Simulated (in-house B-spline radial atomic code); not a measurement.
# Pa³⁵⁺: excited configurations

Wanted: excitation energies of Pa³⁵⁺ as differences of total energies (ΔSCF).

Program: in-house B-spline radial atomic code version 1. Level of theory: Dirac-Hartree-Fock, average of configuration, Fermi nucleus, basis-set limit. These are calculated values, not measurements, unless marked.

## Step 1: What is computed

| Property | Result |
| --- | --- |
| element | protactinium (Z = 91) |
| charge | +35 |
| electrons | 56 |
| configuration | [Kr] 4d10 4f10 |
| Hamiltonian | Dirac-Coulomb |
| nucleus | Fermi, rms radius 5.700 fm |

The outer shells:

[Kr] 4d10 4f10
```
[Kr] core
4d [↑↓][↑↓][↑↓][↑↓][↑↓]
4f [↑↓][↑↓][↑↓][↑ ][↑ ][↑ ][↑ ]
```

The boxes draw the filling by Hund's rule, which heavy ions in jj coupling don't follow; these runs average over all states of the configuration.

Settings of the run:

```ini
Z = 91
electrons = 56.0
configuration = [Kr] 4d10 4f10
hamiltonian = dirac
method = hf
spin_polarised = False
nucleus = fermi
rms_radius = 5.699522479557397
mass_number = 231
atomic_mass = 231.0358825
speed_of_light = 137.035999084
```

This reference run was done before. Its total energy is -26639.548181 hartree, and its levels are (the highest eight at most):

| orbital | occupation | energy (eV) | <r> (bohr) |
| --- | --- | --- | --- |
| 3d5/2 | 6 | -4670.26 | 0.1418 |
| 4s1/2 | 2 | -2523.56 | 0.3189 |
| 4p1/2 | 2 | -2361.07 | 0.3165 |
| 4p3/2 | 4 | -2124.83 | 0.3472 |
| 4d3/2 | 4 | -1864.31 | 0.3405 |
| 4d5/2 | 6 | -1818.97 | 0.3497 |
| 4f5/2 | 4.28571 | -1491.56 | 0.3284 |
| 4f7/2 | 5.71429 | -1479.39 | 0.3326 |

## Step 2: Run with [Kr] 4d10 4f9 6f1

Settings: those of step 1 with these lines changed.

```diff
@@ -2,3 +2,3 @@
 electrons = 56.0
-configuration = [Kr] 4d10 4f10
+configuration = [Kr] 4d10 4f9 6f1
 hamiltonian = dirac
```

Main fields of the result record, rounded:

```text
{
  "status": "converged",
  "scf [iteration, energy, orbital gradient]": [
    [1, -26455.8880901, 5.79],
    [2, -26591.6083302, 1.73],
    [3, -26604.2523136, 0.6],
    [4, -26605.871149, 0.208],
    [5, -26606.0705039, 0.0631],
    [6, -26606.0932057, 0.00229],
    [7, -26606.0932225, 5.31e-05],
    [8, -26606.0932225, 1.13e-06],
    [9, -26606.0932225, 7.96e-08]
  ],
  "energy [hartree]": {"total": -26606.0932225, "kinetic": 32449.5114249, "nuclear": -65911.5164948, "coulomb": 7259.12434656, "exact_exchange": -403.212499172},
  "breit [hartree]": {"gaunt": 39.88072, "retardation": -4.187799, "frequency_dependence": -0.9472994},
  "qed [hartree]": {"self_energy": 32.24919, "uehling": -7.913378, "wichmann_kroll": 0.4159529},
  "recoil [hartree]": 0.03667857,
  "total_with_corrections [hartree]": -26546.5591592,
  "orbitals [hartree, bohr; first row names the columns]": [
    ["name", "occ", "eps", "<r>"],
    ["1s1/2", 2.0, -4214.2315, 0.013878],
    ["2s1/2", 2.0, -827.95207, 0.057463],
    ["2p1/2", 2.0, -798.81713, 0.046659],
    ["2p3/2", 4.0, -665.34629, 0.056702],
    ["3s1/2", 2.0, -244.69575, 0.14906],
    ["3p1/2", 2.0, -231.54177, 0.14022],
    ["3p3/2", 4.0, -200.35836, 0.15799],
    ["3d3/2", 4.0, -179.6564, 0.13645],
    ["3d5/2", 6.0, -173.33491, 0.14172],
    ["4s1/2", 2.0, -94.111453, 0.31787],
    ["4p1/2", 2.0, -88.135476, 0.31533],
    ["4p3/2", 4.0, -79.373339, 0.3457],
    ["4d3/2", 4.0, -69.794035, 0.33864],
    ["4d5/2", 6.0, -68.106804, 0.34767],
    ["4f5/2", 3.8571, -56.201681, 0.32541],
    ["4f7/2", 5.1429, -55.746245, 0.32946],
    ["6f5/2", 0.42857, -21.019291, 1.1216],
    ["6f7/2", 0.57143, -20.940351, 1.1265]
  ],
  "sum_r [bohr^k]": {"-1": 724.4338, "1": 13.2331, "2": 5.362609},
  "energy_minus_base [hartree]": 33.4549585,
  "energy_minus_base_with_corrections [hartree]": 33.4484511
}
```

Wall time 1 s (1 thread, shared host).

energy_minus_base is the energy less that of the reference run.

## Step 3: [Kr] 4d9 4f10 7f1

Settings: those of step 2 with these lines changed.

```diff
@@ -2,3 +2,3 @@
 electrons = 56.0
-configuration = [Kr] 4d10 4f9 6f1
+configuration = [Kr] 4d9 4f10 7f1
 hamiltonian = dirac
```

Main fields:

```text
{
  "status": "converged",
  "scf [iteration, energy, orbital gradient]": [
    [1, -26432.4903104, 5.81],
    [2, -26571.7141527, 1.93],
    [3, -26585.2491677, 0.649],
    [4, -26586.9579778, 0.223],
    [5, -26587.1640951, 0.0716],
    [6, -26587.188441, 0.00297],
    [7, -26587.1884707, 6.91e-05],
    [8, -26587.1884707, 1.11e-06],
    [9, -26587.1884707, 8.75e-08]
  ],
  "energy [hartree]": {"total": -26587.1884707, "kinetic": 32428.7443719, "nuclear": -65856.1439748, "coulomb": 7241.83754099, "exact_exchange": -401.626408829},
  "breit [hartree]": {"gaunt": 39.82502, "retardation": -4.179314, "frequency_dependence": -0.9470614},
  "qed [hartree]": {"self_energy": 32.24883, "uehling": -7.913785, "wichmann_kroll": 0.4159739},
  "recoil [hartree]": 0.03665961,
  "total_with_corrections [hartree]": -26527.7021474,
  "orbitals [hartree, bohr; first row names the columns]": [
    ["name", "occ", "eps", "<r>"],
    ["1s1/2", 2.0, -4214.8474, 0.013878],
    ["2s1/2", 2.0, -828.46305, 0.057455],
    ["2p1/2", 2.0, -799.3588, 0.046652],
    ["2p3/2", 4.0, -665.85406, 0.056692],
    ["3s1/2", 2.0, -244.94263, 0.14902],
    ["3p1/2", 2.0, -231.80856, 0.14018],
    ["3p3/2", 4.0, -200.60321, 0.15794],
    ["3d3/2", 4.0, -179.93364, 0.13656],
    ["3d5/2", 6.0, -173.6023, 0.14184],
    ["4s1/2", 2.0, -94.289231, 0.31792],
    ["4p1/2", 2.0, -88.292295, 0.31539],
    ["4p3/2", 4.0, -79.539319, 0.3458],
    ["4d3/2", 3.6, -70.066796, 0.3385],
    ["4d5/2", 5.4, -68.382671, 0.34749],
    ["4f5/2", 4.2857, -56.368624, 0.32563],
    ["4f7/2", 5.7143, -55.914569, 0.32968],
    ["7f5/2", 0.42857, -15.067676, 1.6284],
    ["7f7/2", 0.57143, -15.01975, 1.6342]
  ],
  "sum_r [bohr^k]": {"-1": 723.8253, "1": 13.72622, "2": 6.927223},
  "energy_minus_base [hartree]": 52.3597103,
  "energy_minus_base_with_corrections [hartree]": 52.3054629
}
```

Run time: 1.1 s. Hardware: 1 thread, shared host.

## Step 4: Run with [Kr] 4d10 4f9 7s1

Settings: those of step 3 with these lines changed.

```diff
@@ -2,3 +2,3 @@
 electrons = 56.0
-configuration = [Kr] 4d9 4f10 7f1
+configuration = [Kr] 4d10 4f9 7s1
 hamiltonian = dirac
```

Main fields:

```text
{
  "status": "converged",
  "scf [iteration, energy, orbital gradient]": [
    [1, -26454.071044, 5.87],
    [2, -26590.2464101, 1.8],
    [3, -26602.7417276, 0.63],
    [4, -26604.3414196, 0.219],
    [5, -26604.5403337, 0.0656],
    [6, -26604.5624625, 0.00233],
    [7, -26604.5624788, 5.08e-05],
    [8, -26604.5624788, 1.11e-06],
    [9, -26604.5624788, 8.09e-08]
  ],
  "energy [hartree]": {"total": -26604.5624788, "kinetic": 32450.9812908, "nuclear": -65899.9018292, "coulomb": 7247.52929338, "exact_exchange": -403.171233853},
  "breit [hartree]": {"gaunt": 39.88985, "retardation": -4.188487, "frequency_dependence": -0.9471577},
  "qed [hartree]": {"self_energy": 32.26171, "uehling": -7.916418, "wichmann_kroll": 0.4161041},
  "recoil [hartree]": 0.03669516,
  "total_with_corrections [hartree]": -26545.0101853,
  "orbitals [hartree, bohr; first row names the columns]": [
    ["name", "occ", "eps", "<r>"],
    ["1s1/2", 2.0, -4214.4084, 0.013878],
    ["2s1/2", 2.0, -828.16854, 0.057463],
    ["2p1/2", 2.0, -799.02235, 0.04666],
    ["2p3/2", 4.0, -665.55813, 0.056704],
    ["3s1/2", 2.0, -244.93081, 0.14905],
    ["3p1/2", 2.0, -231.77098, 0.14022],
    ["3p3/2", 4.0, -200.58621, 0.15798],
    ["3d3/2", 4.0, -179.88326, 0.13644],
    ["3d5/2", 6.0, -173.56194, 0.14171],
    ["4s1/2", 2.0, -94.322017, 0.31777],
    ["4p1/2", 2.0, -88.340066, 0.31526],
    ["4p3/2", 4.0, -79.572465, 0.3456],
    ["4d3/2", 4.0, -69.992488, 0.33851],
    ["4d5/2", 6.0, -68.303906, 0.34753],
    ["4f5/2", 3.8571, -56.401803, 0.32527],
    ["4f7/2", 5.1429, -55.945706, 0.32932],
    ["7s1/2", 1.0, -19.442134, 1.3964]
  ],
  "sum_r [bohr^k]": {"-1": 724.3062, "1": 13.50157, "2": 6.096408},
  "energy_minus_base [hartree]": 34.9857022,
  "energy_minus_base_with_corrections [hartree]": 34.9974251
}
```

Run time: 1 s. Hardware: 1 thread, shared host.

Radial density 4πr²n(r) and radial functions P(r) = rR(r):

| r (bohr) | 4πr²n | 4f7/2 | 7s1/2 |
| --- | --- | --- | --- |
| 0.00149 | 35.93 | 0.0000 | 0.1099 |
| 0.00229 | 59.19 | 0.0000 | 0.1378 |
| 0.00350 | 89.67 | 0.0000 | 0.1626 |
| 0.00536 | 121.3 | 0.0000 | 0.1733 |
| 0.00821 | 139.4 | 0.0002 | 0.1502 |
| 0.0126 | 132.8 | 0.0008 | 0.0685 |
| 0.0192 | 122.7 | 0.0037 | -0.0762 |
| 0.0295 | 150.0 | 0.0163 | -0.2302 |
| 0.0451 | 174.7 | 0.0638 | -0.2255 |
| 0.0691 | 143.1 | 0.2173 | 0.0724 |
| 0.106 | 162.6 | 0.6049 | 0.3619 |
| 0.162 | 130.0 | 1.2637 | -0.0111 |
| 0.248 | 97.50 | 1.8188 | -0.4820 |
| 0.379 | 82.71 | 1.5812 | 0.3196 |
| 0.581 | 11.87 | 0.6779 | 0.2552 |
| 0.889 | 0.7036 | 0.0995 | -0.7400 |
| 1.36 | 1.015 | 0.0027 | 1.0074 |
| 2.08 | 0.2170 | 0.0000 | 0.4658 |
| 3.19 | 8.908e-05 | 0.0000 | 0.0094 |
| 4.89 | 2.971e-10 | 0.0000 | 0.0000 |

On the record's full grid the radial density has clear maxima near r = 0.0082, 0.045, 0.13, 0.31, 1.7 bohr.

X-ray form factor of the spherical density:

| sinθ/λ (1/Å) | f (electrons) |
| --- | --- |
| 0 | 56.000 |
| 0.1 | 55.561 |
| 0.2 | 54.360 |
| 0.3 | 52.648 |
| 0.4 | 50.637 |
| 0.6 | 45.943 |
| 0.8 | 40.423 |
| 1 | 34.755 |
| 1.4 | 25.341 |
| 1.8 | 19.307 |
| 2.5 | 14.351 |
| 4 | 8.575 |
| 6 | 5.055 |

## Step 5: Configuration [Kr] 4d10 4f9 7p1

Settings: those of step 4 with these lines changed.

```diff
@@ -2,3 +2,3 @@
 electrons = 56.0
-configuration = [Kr] 4d10 4f9 7s1
+configuration = [Kr] 4d10 4f9 7p1
 hamiltonian = dirac
```

Main fields:

```text
{
  "status": "converged",
  "scf [iteration, energy, orbital gradient]": [
    [1, -26452.7571061, 5.84],
    [2, -26588.7805234, 1.8],
    [3, -26601.4431312, 0.626],
    [4, -26603.0563863, 0.217],
    [5, -26603.2552877, 0.0655],
    [6, -26603.2777705, 0.00241],
    [7, -26603.2777879, 5.04e-05],
    [8, -26603.2777879, 1.01e-06],
    [9, -26603.2777879, 7.95e-08]
  ],
  "energy [hartree]": {"total": -26603.2777879, "kinetic": 32448.0279038, "nuclear": -65893.8368578, "coulomb": 7245.68870767, "exact_exchange": -403.157541511},
  "breit [hartree]": {"gaunt": 39.89261, "retardation": -4.189338, "frequency_dependence": -0.9480054},
  "qed [hartree]": {"self_energy": 32.25133, "uehling": -7.913574, "wichmann_kroll": 0.4159659},
  "recoil [hartree]": 0.03668222,
  "total_with_corrections [hartree]": -26543.732124,
  "orbitals [hartree, bohr; first row names the columns]": [
    ["name", "occ", "eps", "<r>"],
    ["1s1/2", 2.0, -4214.4373, 0.013878],
    ["2s1/2", 2.0, -828.19546, 0.057464],
    ["2p1/2", 2.0, -799.05416, 0.04666],
    ["2p3/2", 4.0, -665.59028, 0.056704],
    ["3s1/2", 2.0, -244.95976, 0.14905],
    ["3p1/2", 2.0, -231.80587, 0.14022],
    ["3p3/2", 4.0, -200.62116, 0.15798],
    ["3d3/2", 4.0, -179.91727, 0.13644],
    ["3d5/2", 6.0, -173.59601, 0.14171],
    ["4s1/2", 2.0, -94.350491, 0.3178],
    ["4p1/2", 2.0, -88.375315, 0.31524],
    ["4p3/2", 4.0, -79.607405, 0.34558],
    ["4d3/2", 4.0, -70.02658, 0.33851],
    ["4d5/2", 6.0, -68.337915, 0.34752],
    ["4f5/2", 3.8571, -56.43602, 0.32526],
    ["4f7/2", 5.1429, -55.979871, 0.32931],
    ["7p1/2", 0.33333, -18.6983, 1.4261],
    ["7p3/2", 0.66667, -17.886935, 1.4916]
  ],
  "sum_r [bohr^k]": {"-1": 724.2395, "1": 13.57481, "2": 6.336373},
  "energy_minus_base [hartree]": 36.2703932,
  "energy_minus_base_with_corrections [hartree]": 36.2754864
}
```

Run time: 1.1 s. Hardware: 1 thread, shared host.

## Step 6: [Kr] 4d9 4f10 7p1

Settings: those of step 5 with these lines changed.

```diff
@@ -2,3 +2,3 @@
 electrons = 56.0
-configuration = [Kr] 4d10 4f9 7p1
+configuration = [Kr] 4d9 4f10 7p1
 hamiltonian = dirac
```

Main fields:

```text
{
  "status": "converged",
  "scf [iteration, energy, orbital gradient]": [
    [1, -26435.5739104, 5.85],
    [2, -26574.6546755, 1.94],
    [3, -26588.3565721, 0.648],
    [4, -26590.0725328, 0.223],
    [5, -26590.2778519, 0.0715],
    [6, -26590.3023825, 0.00304],
    [7, -26590.3024121, 6.29e-05],
    [8, -26590.3024121, 8.79e-07]
  ],
  "energy [hartree]": {"total": -26590.3024121, "kinetic": 32433.1217414, "nuclear": -65866.6770269, "coulomb": 7244.90370951, "exact_exchange": -401.65083607},
  "breit [hartree]": {"gaunt": 39.83822, "retardation": -4.181208, "frequency_dependence": -0.9477254},
  "qed [hartree]": {"self_energy": 32.25068, "uehling": -7.913934, "wichmann_kroll": 0.4159845},
  "recoil [hartree]": 0.03666623,
  "total_with_corrections [hartree]": -26530.8037292,
  "orbitals [hartree, bohr; first row names the columns]": [
    ["name", "occ", "eps", "<r>"],
    ["1s1/2", 2.0, -4214.7419, 0.013878],
    ["2s1/2", 2.0, -828.39185, 0.057456],
    ["2p1/2", 2.0, -799.282, 0.046653],
    ["2p3/2", 4.0, -665.78349, 0.056693],
    ["3s1/2", 2.0, -244.89496, 0.14902],
    ["3p1/2", 2.0, -231.76054, 0.14018],
    ["3p3/2", 4.0, -200.55594, 0.15794],
    ["3d3/2", 4.0, -179.8827, 0.13656],
    ["3d5/2", 6.0, -173.552, 0.14185],
    ["4s1/2", 2.0, -94.240676, 0.3179],
    ["4p1/2", 2.0, -88.244359, 0.31536],
    ["4p3/2", 4.0, -79.490303, 0.34577],
    ["4d3/2", 3.6, -70.015411, 0.33848],
    ["4d5/2", 5.4, -68.331143, 0.34747],
    ["4f5/2", 4.2857, -56.31728, 0.32562],
    ["4f7/2", 5.7143, -55.863097, 0.32967],
    ["7p1/2", 0.33333, -18.69493, 1.4263],
    ["7p3/2", 0.66667, -17.883717, 1.4919]
  ],
  "sum_r [bohr^k]": {"-1": 723.9411, "1": 13.56413, "2": 6.329174},
  "energy_minus_base [hartree]": 49.245769,
  "energy_minus_base_with_corrections [hartree]": 49.2038811
}
```

Run time: 0.98 s. Hardware: 1 thread, shared host.

## Step 7: All configurations in order

| net move | configuration | energy above the reference (eV) | with Breit, QED, recoil (eV) | largest <r> (bohr) |
| --- | --- | --- | --- | --- |
| 4f → 6f | [Kr] 4d10 4f9 6f1 | 910.36 | 910.18 | 1.13 |
| 4f → 7s | [Kr] 4d10 4f9 7s1 | 952.01 | 952.33 | 1.40 |
| 4f → 7p | [Kr] 4d10 4f9 7p1 | 986.97 | 987.11 | 1.49 |
| 4d → 7p | [Kr] 4d9 4f10 7p1 | 1340.05 | 1338.91 | 1.49 |
| 4d → 7f | [Kr] 4d9 4f10 7f1 | 1424.78 | 1423.30 | 1.63 |

Quantum defects of the promoted electron, δ = n − ζ/√(−2ε) with ζ = 36 and ε its orbital energy in hartree:

| promotion | δ |
| --- | --- |
| 4f → 6f | 0.442 |
| 4f → 7s | 1.227 |
| 4f → 7p | 1.026 |
| 4d → 7p | 1.026 |
| 4d → 7f | 0.436 |

What this shows: The lowest of them is 4f → 6f at 910.36 eV and the highest 4d → 7f at 1424.78 eV. Two partly filled shells share a symmetry and can mix in the average, which may lower the energy, for: 4f → 6f; 4d → 7f. These are averages over configurations, without correlation, not spectroscopic levels.
